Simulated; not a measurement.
# SrAgB: from a guess to a relaxed structure, part 2 of 2

Aim: relax a trial structure of SrAgB and see where it ends.

DFT PBE, scalar-relativistic, plane waves, PAW.

## Step 4: Final relaxation

The end of the coarse run is made exact in the group found at a tolerance of 0.06 Å and reduced to its primitive cell.

Contents of input.yaml:

```yaml
crystal:
  lattice:
    - [3.9676730803, 0.0, 0.0]
    - [-1.9838365402, 3.4361056815, 0.0]
    - [0.0, 0.0, 4.6210106031]
  atoms:
    - { symbol: Sr, position: [0.6666666667, 0.3333333333, 0.5] }
    - { symbol: Ag, position: [0.0, 0.0, 0.0] }
    - { symbol: B, position: [0.3333333333, 0.6666666667, 0.0] }
basis:
  ecutwfc: 420
kpoints:
  mp_grid: { grid: [12, 12, 10] }
hamiltonian:
  xc: pbe
scf:
  occupations: { method: gaussian, width: 0.1 }
output:
  forces: true
  stress: true
  eigenvalues: true
relax:
  adjacent_minimum: "off"
  f_tol: 0.01
  max_steps: 80
  cell: { stress_tol: 0.05 }
```

Started as:

```
$ dft run input.yaml --threads 1 --pin off --max-ram 2560MiB --backend cpu --events-out ev --progress --plain --runs-dir out
```

Log:

```text
Warning: RAYON_NUM_THREADS=1 ignored (pool sized by the plan → 1); use --threads N
Engine: dft, x86_64-unknown-linux-gnu
Pseudopotentials: kind: paw
Pseudopotential: Sr, paw, valence charge 10, recommended cutoff 420 eV (normal), Sr.paw
Pseudopotential: Ag, paw, valence charge 19, recommended cutoff 420 eV (normal), Ag.paw
Pseudopotential: B, paw, valence charge 3, recommended cutoff 420 eV (normal), B.paw
Functional definition: PBE
  parameter kappa = 0.804
  parameter beta = 0.06672455060314922
  exchange = pbe_x(kappa = kappa, mu = beta*pi^2/3)
  correlation = pbe_c(beta = beta)
Crystal: 3 atoms, lattice volume = 63.000 Å³
Basis set: ecut = 420 eV, 1239 PW (Γ), exchange–correlation on 54×54×64 points (8 copies of the dense FFT grid, shifted against one another)
Bands: 20, of which v1, the nominal top of the filled ones, is band 16 counted from 1 (15 counted from 0)
Symmetry: 12 space group operations
Space group: P-6m2 (ITA 187), of the structure as read, at distance tolerance 4.0e-5 Å
k-points: 114 of 1440 (time reversal used)
Non-local potential: Sr, projectors of the file, l = 0: 3, l = 1: 2, l = 2: 2
Non-local potential: Ag, projectors of the file, l = 0: 3, l = 1: 2, l = 2: 2, l = 3: 1
Non-local potential: B, projectors of the file, l = 0: 2, l = 1: 2, l = 2: 1
PAW form: soft (Blöchl's): semilocal exchange-correlation on the pseudo side does not see the compensation charge
PAW one-centre angular grid: Sr, 110 points (default); XC on 64 Gauss nodes
PAW one-centre angular grid: Ag, 590 points (default); XC on 64 Gauss nodes
PAW one-centre angular grid: B, 110 points (default); XC on 64 Gauss nodes
Initial density: superposition of atomic densities (neutral atoms: chi_scale 0, normalization atom), corrected by the library's trained network
Initial wavefunctions: pseudopotential atomic-orbital guess
Functional: x = pbe(κ = 0.804, μ = 0.2195149727645171), c = pbe(β = 0.06672455060314922)
SCF iter   1: F=—  HF=-11289.612738 eV  |F-HF|=—  |Δ(HF+E_count)|=         —  Δρ=3.15e-3  dr2=7.45e-3  ethr=1.77e-3  ⟨swp⟩=6.5  Hψ=12548  notcnv=0
preconditioner: auto → Kerker (q_TF=auto, 2.437 Å⁻¹)  [metal: Δε(μ)=0.018 eV  Ē_g=10.717 eV  σ=0.100 eV  W_gap=0.10  n_scr=20 (ndim 8)  ℏωp=21.9 eV  f_vac=0.000  D(μ)=3.23/eV (n_scr^D=22)]
SCF iter   2: F=—  HF=-11289.614203 eV  |F-HF|=—  |Δ(HF+E_count)|=   1.46e-3  Δρ=1.55e-3  dr2=1.24e-3  ethr=2.33e-5  ⟨swp⟩=2.2  Hψ=4168  notcnv=0
SCF iter   3: F=—  HF=-11289.614266 eV  |F-HF|=—  |Δ(HF+E_count)|=   6.32e-5  Δρ=8.25e-4  dr2=4.85e-4  ethr=3.88e-6  ⟨swp⟩=2.0  Hψ=3920  notcnv=0
SCF iter   4: F=—  HF=-11289.614291 eV  |F-HF|=—  |Δ(HF+E_count)|=   2.56e-5  Δρ=2.08e-4  dr2=5.97e-5  ethr=1.52e-6  ⟨swp⟩=2.1  Hψ=2807  notcnv=0
SCF iter   5: F=—  HF=-11289.614282 eV  |F-HF|=—  |Δ(HF+E_count)|=   9.52e-6  Δρ=9.63e-5  dr2=8.46e-6  ethr=1.87e-7  ⟨swp⟩=2.0  Hψ=2612  notcnv=0
SCF iter   6: F=—  HF=-11289.614282 eV  |F-HF|=—  |Δ(HF+E_count)|=   6.74e-8  Δρ=1.84e-5  dr2=2.12e-7  ethr=2.64e-8  ⟨swp⟩=2.5  Hψ=3316  notcnv=0
SCF iter   7: F=-11289.614282 eV  HF=-11289.614282 eV  |F-HF|=2.98e-9  |Δ(HF+E_count)|=   8.38e-8  Δρ=5.89e-6  dr2=1.71e-8  ethr=3.13e-10  ⟨swp⟩=6.8  Hψ=10728  notcnv=0
SCF 1 converged in 7 iterations: F = -11289.614282 eV  dr2 = 1.71e-8
relax step   1: F+E_penalty+E_count = -11289.61428200 eV  Δ(F+E_penalty+E_count) = +0.000e0 eV  max|allowed force component| = 7.556e-17 eV/Å  Δτ_max = 0.0000 Å  P = +0.356 GPa  Ω = 63.000 Å³  (7 SCF iters, dr2 threshold 1.00e-7 eV, accepted)
Crystal: 3 atoms, lattice volume = 63.102 Å³
Basis set: ecut = 420 eV, 1263 PW (Γ), exchange–correlation on 54×54×64 points (8 copies of the dense FFT grid, shifted against one another)
Initial density: handed on by an earlier stage of this run
Initial wavefunctions: those handed on with the density
iter 1 solved again at ethr=3.94e-6 eV; its pass at ethr=3.10e-3 eV (dr2=1.26e-3 eV) is discarded
SCF iter   1: F=—  HF=-11289.617950 eV  |F-HF|=—  |Δ(HF+E_count)|=         —  Δρ=1.20e-3  dr2=1.33e-3  ethr=3.94e-6  ⟨swp⟩=2.2  Hψ=14642  notcnv=0
preconditioner: auto → Kerker (q_TF=auto, 2.436 Å⁻¹)  [metal: Δε(μ)=0.032 eV  Ē_g=10.710 eV  σ=0.100 eV  W_gap=0.18  n_scr=20 (ndim 8)  ℏωp=21.9 eV  f_vac=0.000  D(μ)=3.06/eV (n_scr^D=22)]
SCF iter   2: F=—  HF=-11289.617690 eV  |F-HF|=—  |Δ(HF+E_count)|=   2.60e-4  Δρ=5.19e-4  dr2=2.16e-4  ethr=3.94e-6  ⟨swp⟩=2.2  Hψ=2913  notcnv=0
SCF iter   3: F=—  HF=-11289.617644 eV  |F-HF|=—  |Δ(HF+E_count)|=   4.63e-5  Δρ=2.09e-4  dr2=4.83e-5  ethr=6.74e-7  ⟨swp⟩=1.7  Hψ=3229  notcnv=0
SCF iter   4: F=—  HF=-11289.617635 eV  |F-HF|=—  |Δ(HF+E_count)|=   9.35e-6  Δρ=5.52e-5  dr2=1.95e-6  ethr=1.51e-7  ⟨swp⟩=2.2  Hψ=3138  notcnv=0
SCF iter   5: F=-11289.617635 eV  HF=-11289.617635 eV  |F-HF|=3.14e-8  |Δ(HF+E_count)|=   1.04e-7  Δρ=1.60e-5  dr2=1.84e-7  ethr=9.37e-10  ⟨swp⟩=6.8  Hψ=10857  notcnv=0
SCF 2 converged in 5 iterations: F = -11289.617635 eV  dr2 = 1.84e-7
relax step   2: F+E_penalty+E_count = -11289.61763489 eV  Δ(F+E_penalty+E_count) = -3.353e-3 eV  max|allowed force component| = 2.883e-16 eV/Å  Δτ_max = 0.0000 Å  P = +0.186 GPa  Ω = 63.102 Å³  energy of the carried Pulay correction = -3.600e-5 eV  (5 SCF iters, dr2 threshold 3.00e-7 eV, accepted)
Crystal: 3 atoms, lattice volume = 63.084 Å³
iter 1 solved again at ethr=6.02e-6 eV; its pass at ethr=3.10e-3 eV (dr2=1.93e-3 eV) is discarded
SCF iter   1: F=—  HF=-11289.620190 eV  |F-HF|=—  |Δ(HF+E_count)|=         —  Δρ=1.60e-3  dr2=2.11e-3  ethr=6.02e-6  ⟨swp⟩=2.2  Hψ=14479  notcnv=0
preconditioner: auto → Kerker (q_TF=auto, 2.436 Å⁻¹)  [metal: Δε(μ)=0.011 eV  Ē_g=10.717 eV  σ=0.100 eV  W_gap=0.06  n_scr=20 (ndim 8)  ℏωp=21.9 eV  f_vac=0.000  D(μ)=2.81/eV (n_scr^D=22)]
SCF iter   2: F=—  HF=-11289.619799 eV  |F-HF|=—  |Δ(HF+E_count)|=   3.91e-4  Δρ=7.61e-4  dr2=4.41e-4  ethr=6.02e-6  ⟨swp⟩=2.4  Hψ=2983  notcnv=0
SCF iter   3: F=—  HF=-11289.619698 eV  |F-HF|=—  |Δ(HF+E_count)|=   1.01e-4  Δρ=3.00e-4  dr2=8.96e-5  ethr=1.38e-6  ⟨swp⟩=2.2  Hψ=3729  notcnv=0
SCF iter   4: F=—  HF=-11289.619686 eV  |F-HF|=—  |Δ(HF+E_count)|=   1.26e-5  Δρ=8.04e-5  dr2=4.66e-6  ethr=2.80e-7  ⟨swp⟩=2.0  Hψ=3090  notcnv=0
SCF iter   5: F=—  HF=-11289.619686 eV  |F-HF|=—  |Δ(HF+E_count)|=   5.55e-8  Δρ=2.32e-5  dr2=4.18e-7  ethr=1.46e-8  ⟨swp⟩=2.1  Hψ=3214  notcnv=0
SCF iter   6: F=-11289.619686 eV  HF=-11289.619686 eV  |F-HF|=7.65e-9  |Δ(HF+E_count)|=   2.01e-8  Δρ=5.55e-6  dr2=2.23e-8  ethr=9.37e-10  ⟨swp⟩=5.7  Hψ=9658  notcnv=0
SCF 3 converged in 6 iterations: F = -11289.619686 eV  dr2 = 2.23e-8
relax step   3: F+E_penalty+E_count = -11289.61968591 eV  Δ(F+E_penalty+E_count) = -2.051e-3 eV  max|allowed force component| = 1.581e-16 eV/Å  Δτ_max = 0.0000 Å  P = +0.088 GPa  Ω = 63.084 Å³  energy of the carried Pulay correction = -3.774e-5 eV  (6 SCF iters, dr2 threshold 3.00e-7 eV, accepted)
Crystal: 3 atoms, lattice volume = 63.298 Å³
iter 1 solved again at ethr=1.22e-6 eV; its pass at ethr=3.10e-3 eV (dr2=3.89e-4 eV) is discarded
SCF iter   1: F=—  HF=-11289.619710 eV  |F-HF|=—  |Δ(HF+E_count)|=         —  Δρ=6.44e-4  dr2=4.51e-4  ethr=1.22e-6  ⟨swp⟩=2.8  Hψ=12582  notcnv=0
preconditioner: auto → Kerker (q_TF=auto, 2.435 Å⁻¹)  [metal: Δε(μ)=0.026 eV  Ē_g=10.700 eV  σ=0.100 eV  W_gap=0.14  n_scr=20 (ndim 8)  ℏωp=21.9 eV  f_vac=0.000  D(μ)=2.81/eV (n_scr^D=22)]
SCF iter   2: F=—  HF=-11289.619615 eV  |F-HF|=—  |Δ(HF+E_count)|=   9.54e-5  Δρ=2.10e-4  dr2=3.24e-5  ethr=1.22e-6  ⟨swp⟩=2.0  Hψ=3045  notcnv=0
SCF iter   3: F=—  HF=-11289.619611 eV  |F-HF|=—  |Δ(HF+E_count)|=   3.13e-6  Δρ=1.02e-4  dr2=1.10e-5  ethr=1.01e-7  ⟨swp⟩=2.0  Hψ=3907  notcnv=0
SCF iter   4: F=—  HF=-11289.619604 eV  |F-HF|=—  |Δ(HF+E_count)|=   7.21e-6  Δρ=2.85e-5  dr2=5.75e-7  ethr=3.44e-8  ⟨swp⟩=2.1  Hψ=3195  notcnv=0
SCF iter   5: F=—  HF=-11289.619604 eV  |F-HF|=—  |Δ(HF+E_count)|=   1.11e-7  Δρ=9.16e-6  dr2=4.96e-8  ethr=1.80e-9  ⟨swp⟩=2.6  Hψ=4196  notcnv=0
SCF iter   6: F=-11289.619604 eV  HF=-11289.619604 eV  |F-HF|=2.66e-10  |Δ(HF+E_count)|=   4.01e-9  Δρ=1.43e-6  dr2=1.49e-9  ethr=8.77e-11  ⟨swp⟩=5.2  Hψ=8741  notcnv=0
SCF 4 converged in 6 iterations: F = -11289.619604 eV  dr2 = 1.49e-9
relax step   4: F+E_penalty+E_count = -11289.61960414 eV  Δ(F+E_penalty+E_count) = +8.177e-5 eV  max|allowed force component| = 1.665e-16 eV/Å  Δτ_max = 0.0000 Å  P = -0.120 GPa  Ω = 63.298 Å³  energy of the carried Pulay correction = -1.039e-4 eV  (6 SCF iters, dr2 threshold 2.81e-8 eV, rejected (line search))
Crystal: 3 atoms, lattice volume = 63.161 Å³
iter 1 solved again at ethr=4.22e-7 eV; its pass at ethr=3.10e-3 eV (dr2=1.35e-4 eV) is discarded
SCF iter   1: F=—  HF=-11289.619722 eV  |F-HF|=—  |Δ(HF+E_count)|=         —  Δρ=3.76e-4  dr2=1.55e-4  ethr=4.22e-7  ⟨swp⟩=2.0  Hψ=11716  notcnv=0
preconditioner: auto → Kerker (q_TF=auto, 2.436 Å⁻¹)  [metal: Δε(μ)=0.029 eV  Ē_g=10.694 eV  σ=0.100 eV  W_gap=0.16  n_scr=20 (ndim 8)  ℏωp=21.9 eV  f_vac=0.000  D(μ)=2.81/eV (n_scr^D=22)]
SCF iter   2: F=—  HF=-11289.619692 eV  |F-HF|=—  |Δ(HF+E_count)|=   2.99e-5  Δρ=1.21e-4  dr2=1.14e-5  ethr=4.22e-7  ⟨swp⟩=2.0  Hψ=2920  notcnv=0
SCF iter   3: F=—  HF=-11289.619696 eV  |F-HF|=—  |Δ(HF+E_count)|=   3.54e-6  Δρ=6.17e-5  dr2=3.61e-6  ethr=3.55e-8  ⟨swp⟩=1.7  Hψ=2792  notcnv=0
SCF iter   4: F=—  HF=-11289.619692 eV  |F-HF|=—  |Δ(HF+E_count)|=   3.63e-6  Δρ=1.41e-5  dr2=1.66e-7  ethr=1.13e-8  ⟨swp⟩=2.3  Hψ=3414  notcnv=0
SCF iter   5: F=—  HF=-11289.619693 eV  |F-HF|=—  |Δ(HF+E_count)|=   7.87e-7  Δρ=4.09e-6  dr2=1.17e-8  ethr=5.17e-10  ⟨swp⟩=2.9  Hψ=4095  notcnv=0
SCF iter   6: F=—  HF=-11289.619693 eV  |F-HF|=—  |Δ(HF+E_count)|=  2.11e-10  Δρ=7.13e-7  dr2=4.03e-10  ethr=3.66e-11  ⟨swp⟩=2.0  Hψ=3432  notcnv=0
SCF iter   7: F=—  HF=-11289.619693 eV  |F-HF|=—  |Δ(HF+E_count)|=  1.16e-10  Δρ=2.45e-7  dr2=6.26e-11  ethr=1.26e-12  ⟨swp⟩=2.3  Hψ=3530  notcnv=0
SCF iter   8: F=-11289.619693 eV  HF=-11289.619693 eV  |F-HF|=1.82e-12  |Δ(HF+E_count)|=  3.64e-12  Δρ=6.74e-8  dr2=5.07e-12  ethr=1.00e-12  ⟨swp⟩=6.1  Hψ=10772  notcnv=0
SCF 5 converged in 8 iterations: F = -11289.619693 eV  dr2 = 5.07e-12
relax step   5: F+E_penalty+E_count = -11289.61969312 eV  Δ(F+E_penalty+E_count) = -7.209e-6 eV  max|allowed force component| = 1.006e-16 eV/Å  Δτ_max = 0.0000 Å  P = +0.009 GPa  Ω = 63.161 Å³  energy of the carried Pulay correction = -6.201e-5 eV  (8 SCF iters, accepted)
Initial wavefunctions: pseudopotential atomic-orbital guess (no wavefunctions were taken with the density)
iter 1 solved again at ethr=1.90e-6 eV; its pass at ethr=3.10e-3 eV (dr2=6.09e-4 eV) is discarded
SCF iter   1: F=—  HF=-11289.619790 eV  |F-HF|=—  |Δ(HF+E_count)|=         —  Δρ=4.11e-5  dr2=1.48e-7  ethr=1.90e-6  ⟨swp⟩=3.1  Hψ=18422  notcnv=0
eigensolver tolerance schedule: the retry pair's looser diagonalisation over-reported the residual by 4120.25 of it (diagonalisation noise at an unbounded share of the residual, at the tolerance the schedule requests for it); recorded, not acted on — ethr = c·dr2/N_el stays at c = 1.0e-1
preconditioner: auto → Kerker (q_TF=auto, 2.436 Å⁻¹)  [metal: Δε(μ)=0.028 eV  Ē_g=10.699 eV  σ=0.100 eV  W_gap=0.16  n_scr=20 (ndim 8)  ℏωp=21.9 eV  f_vac=0.000  D(μ)=2.81/eV (n_scr^D=22)]
SCF iter   2: F=—  HF=-11289.619792 eV  |F-HF|=—  |Δ(HF+E_count)|=   2.31e-6  Δρ=2.09e-5  dr2=3.66e-8  ethr=4.61e-10  ⟨swp⟩=3.3  Hψ=5251  notcnv=0
SCF iter   3: F=—  HF=-11289.619792 eV  |F-HF|=—  |Δ(HF+E_count)|=   4.28e-7  Δρ=2.35e-6  dr2=1.19e-9  ethr=1.15e-10  ⟨swp⟩=2.0  Hψ=3995  notcnv=0
SCF iter   4: F=—  HF=-11289.619792 eV  |F-HF|=—  |Δ(HF+E_count)|=   3.09e-9  Δρ=8.18e-7  dr2=1.45e-10  ethr=3.73e-12  ⟨swp⟩=2.0  Hψ=3188  notcnv=0
SCF iter   5: F=—  HF=-11289.619792 eV  |F-HF|=—  |Δ(HF+E_count)|=  1.51e-10  Δρ=3.44e-7  dr2=3.92e-11  ethr=1.00e-12  ⟨swp⟩=8.3  Hψ=13200  notcnv=0
SCF iter   6: F=-11289.619792 eV  HF=-11289.619792 eV  |F-HF|=3.64e-12  |Δ(HF+E_count)|=  1.64e-11  Δρ=4.46e-8  dr2=2.53e-12  ethr=1.00e-12  ⟨swp⟩=6.0  Hψ=10452  notcnv=0
SCF 6 converged in 6 iterations: F = -11289.619792 eV  dr2 = 2.53e-12
relax step   6: F+E_penalty+E_count = -11289.61979233 eV  Δ(F+E_penalty+E_count) = -9.921e-5 eV  max|allowed force component| = 1.010e-16 eV/Å  Δτ_max = 0.0000 Å  P = +0.009 GPa  Ω = 63.161 Å³  stress off target by 1.80e-2 GPa  SCF on the basis re-selected at this cell (its energy is not comparable with the rows above)  (6 SCF iters)
basis re-selected at this cell: Δ(F+E_penalty+E_count) = -9.921e-5 eV, ΔP = -0.001 GPa vs the last step (what re-selecting the basis moved, of the pressure what is left beyond the Pulay correction that the steps carried, after the strain that the cell walked since its last selection, with what the two solves' SCF thresholds leave and, on support functions, any second-order correction that the steps lacked; it is no measure of the basis error at this ecutwfc). This SCF's stress stands 1.80e-2 GPa from its target on what of the cell is left free (relax.cell.stress_tol is 5.00e-2 GPa) and its largest allowed force component is 1.01e-16 eV/Å (relax.f_tol is 1.00e-2 eV/Å): within both
SCF converged after 6 iterations
Free energy (F): -11289.619792 eV
Harris-Foulkes:  -11289.619792 eV  (|F-HF|=3.64e-12)
Internal energy: -11289.605746 eV  (E = F + TS)
E sigma→0 (E₀):  -11289.612769 eV
Entropy (-TS):   -0.014047 eV (-4.682 meV/atom)
Fermi energy:    10.122713 eV
--- Per-component energies (eV) ---
  E_band       = -440.445272
  E_kinetic    = 813.251527
  E_local      = -3905.026384  (includes V_loc(G=0)·N_el)
  E_nonlocal   = 292.186747
  E_hartree    = 1621.698971
  E_xc         = -388.856469
  E_vxc        = -433.207117  (∫ρ·V_xc dr)
  E_paw        = -6672.613085  (= ΣΔE_a)
  E_vpaw       = -451.048283  (= ΣTr[D̂ρ^β])
  E_aug_tail   = 0.000307  (compensation charges beyond the density's cutoff)
  E_ewald      = -3050.247360
  E_smearing   = -0.014047  (= −TS)
  E_closure    = 0.000000  (closes the sum)
  Σ components = -11289.619792   (vs F -11289.619792, Δ=0.00e0)
--- Forces (eV/Å), atoms counted from 1 ---
  atom   1  Sr     0.00000000     0.00000000     0.00000000
  atom   2  Ag    -0.00000000    -0.00000000     0.00000000
  atom   3  B      0.00000000     0.00000000     0.00000000
  max |Σ_I F_I| component: 1.41e-16 eV/Å
--- Stress (GPa, compression-positive) ---
        0.017985       0.000000       0.000000
        0.000000       0.017985       0.000000
        0.000000       0.000000      -0.010145
  P = ⅓ Tr σ = 0.0086 GPa (0.086 kbar)
--- Band table (eV; the first three rows and the last of 114) ---
  k-point 0: bands = ["-82.5638", "-46.0132", "-46.0050", "-46.0050", "-24.9546", "-6.9543", "-6.9098", "-6.9098", "2.0592", "4.5196", "4.5196", "4.9529", "5.2426", "5.2426", "10.0070", "11.5484", "11.8181", "11.8181", "13.5482", "15.2640"]
  k-point 1: bands = ["-82.5638", "-46.0132", "-46.0050", "-46.0050", "-24.9542", "-6.9661", "-6.9093", "-6.9093", "2.1158", "4.5138", "4.5138", "4.9904", "5.2406", "5.2406", "9.5671", "11.8825", "11.8825", "11.9149", "13.6468", "14.9677"]
  k-point 2: bands = ["-82.5638", "-46.0133", "-46.0050", "-46.0050", "-24.9534", "-6.9967", "-6.9079", "-6.9079", "2.2684", "4.4993", "4.4993", "5.1044", "5.2346", "5.2346", "8.7632", "12.0699", "12.0699", "12.5196", "13.9107", "14.5678"]
  k-point 113: bands = ["-82.5637", "-46.0132", "-46.0061", "-46.0061", "-24.9255", "-7.1261", "-7.1186", "-6.9751", "3.3303", "4.9774", "5.0707", "5.0790", "5.1391", "6.7575", "6.9901", "8.9116", "10.0372", "10.9668", "15.8263", "15.9082"]
--- Relaxed structure (5 steps of the walk, 4 accepted, 1 SCFs on fresh bases) ---
  F+E_penalty+E_count = -11289.61979233 eV   max|allowed force component| = 1.010e-16 eV/Å   (the final SCF, on the basis selected at the relaxed cell)
  cell:  # Å, volume = 63.1614 Å³
    - [4.0164980446182925, 2.9222862257611994e-11, 0.0]
    - [-2.008249022334454, 3.4783893408753537, 0.0]
    - [0.0, 0.0, 4.520912069188993]
  atoms:
    - { symbol: Sr, position: [0.6666666666666666, 0.3333333333333333, 0.49999999999999994] }
    - { symbol: Ag, position: [2.1415471840998626e-34, -9.09252113836522e-34, 0.0] }
    - { symbol: B, position: [0.33333333333333326, 0.6666666666666666, 0.0] }
```

Run time: 2 min. Hardware: 1 thread of Intel Xeon Platinum 8259CL at 2.50GHz (Skylake/Cascade Lake), shared host; peak memory 0.53 GiB.

The steps of the relaxation:

| step | E - E(step 1) (eV/cell) | largest force component (eV/Å) | pressure (GPa) | volume (Å³) |
| --- | --- | --- | --- | --- |
| 1 | 0.0000 | 0.0000 | 0.36 | 63.00 |
| 2 | -0.0034 | 0.0000 | 0.19 | 63.10 |
| 3 | -0.0054 | 0.0000 | 0.09 | 63.08 |
| 4 | -0.0053 | 0.0000 | -0.12 | 63.30 |
| 5 | -0.0054 | 0.0000 | 0.01 | 63.16 |
| 6 | -0.0055 | 0.0000 | 0.01 | 63.16 |

Step 1 is the start. Step 6 repeats the geometry before it on a plane-wave basis chosen anew for that cell, so its energy need not be comparable with the rows above. Step 4 was tried and not accepted.

|  | before | after | change |
| --- | --- | --- | --- |
| a (Å) | 3.968 | 4.016 | +1.2 % |
| b (Å) | 3.968 | 4.016 | +1.2 % |
| c (Å) | 4.621 | 4.521 | -2.2 % |
| volume (Å³/atom) | 21.00 | 21.05 | +0.3 % |
| shortest distance (Å) | 2.291 | 2.319 | +1.2 % |
| space group (0.01 Å) | P-6m2 | P-6m2 | same |

The run keeps the 12 symmetry operations of the start, so it could not have lowered the symmetry.

## Step 5: What came out

The summary covers parts 1 to 2. Changes of volume or cell count from the first structure of part 1.

| quantity | value |
| --- | --- |
| symmetry at the end (tolerance 0.05 Å) | space group P-6m2 (No. 187) |
| conventional cell | a = 4.016 Å, b = 4.016 Å, c = 4.521 Å, α = 90.00°, β = 90.00°, γ = 120.00° |
| volume | 21.05 Å³/atom |
| energy over the elements | +0.36 eV/atom |
| gap on the mesh | none (metal) |

**Reading.** The space group P-6m2 (No. 187) is kept, and the volume per atom grows by 18.9 % from the first guess. The formation energy is positive, so the separate elements lie lower. No finished test with a distortion of lower symmetry is shown, so the end may be a saddle point.
